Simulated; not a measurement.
# InP under changes of volume

One of the cells (25.167 Å³/atom); the others are scaled copies at fixed shape and fractional positions:

```
In P
1.0
     0.00000    2.93050    2.93050
     2.93050    0.00000    2.93050
     2.93050    2.93050    0.00000
In P
1 1
Direct
  0.00000 0.00000 0.00000
  0.75000 0.75000 0.75000
```

* Program: an electronic-structure code
* Functional: r2SCAN
* Potentials or basis: all-electron LAPW, scalar-relativistic
* Basis error allowed: 0.001 eV/atom
* k mesh: 8 × 8 × 8
* Occupations: fermi-dirac, width 0.05 eV
* Spin: no spin polarisation

```csv
volume (Å³/atom),energy over the lowest point (meV/atom),pressure (GPa),gap on the mesh (eV)
23.657,?,?,?
24.160,23.73,5.1,1.40
24.663,10.69,3.3,1.28
25.167,2.96,1.7,1.16
25.670,0.00,0.2,1.05
26.173,1.33,-1.0,0.94
26.677,6.49,-2.2,0.82
```

Problem. What does the run at 23.657 Å³/atom give?

Solution. Energy over the lowest point 42.69 meV/atom; pressure 7.1 GPa; gap on the mesh 1.52 eV.

Worked out: A Birch-Murnaghan fit of order 3 (a polynomial in V^(-2/3)) to the other rows has its minimum at 25.76 Å³/atom with B0 = V·E''(V) = 68 GPa and B' = 4.6. It gives 42.70 meV/atom at 23.657 Å³/atom, against the run's 42.69, and -dE/dV = 7.1 GPa, against 7.1. A straight line through the other rows of the gap, of slope -5.81 eV per unit of ln V (its deformation potential), extrapolates to 1.52 eV, against the run's 1.52.

Energies are extrapolated to zero smearing.

Caveats: spin-orbit coupling is left out, which moves the levels of the heavy elements.

Time and hardware: 7 timed runs behind this (r2SCAN single point; inputs of 2 atoms) needed 26 to 31 s of wall time each (median 28 s), on one thread of Intel Xeon at 2.5 GHz (Skylake/Cascade Lake). Launch command: `dft run input.yaml --threads 1 --pin off --max-ram 3072MiB --backend cpu --events-out ev --progress --plain --runs-dir out`. The hosts were shared with other jobs. The program was a development build.
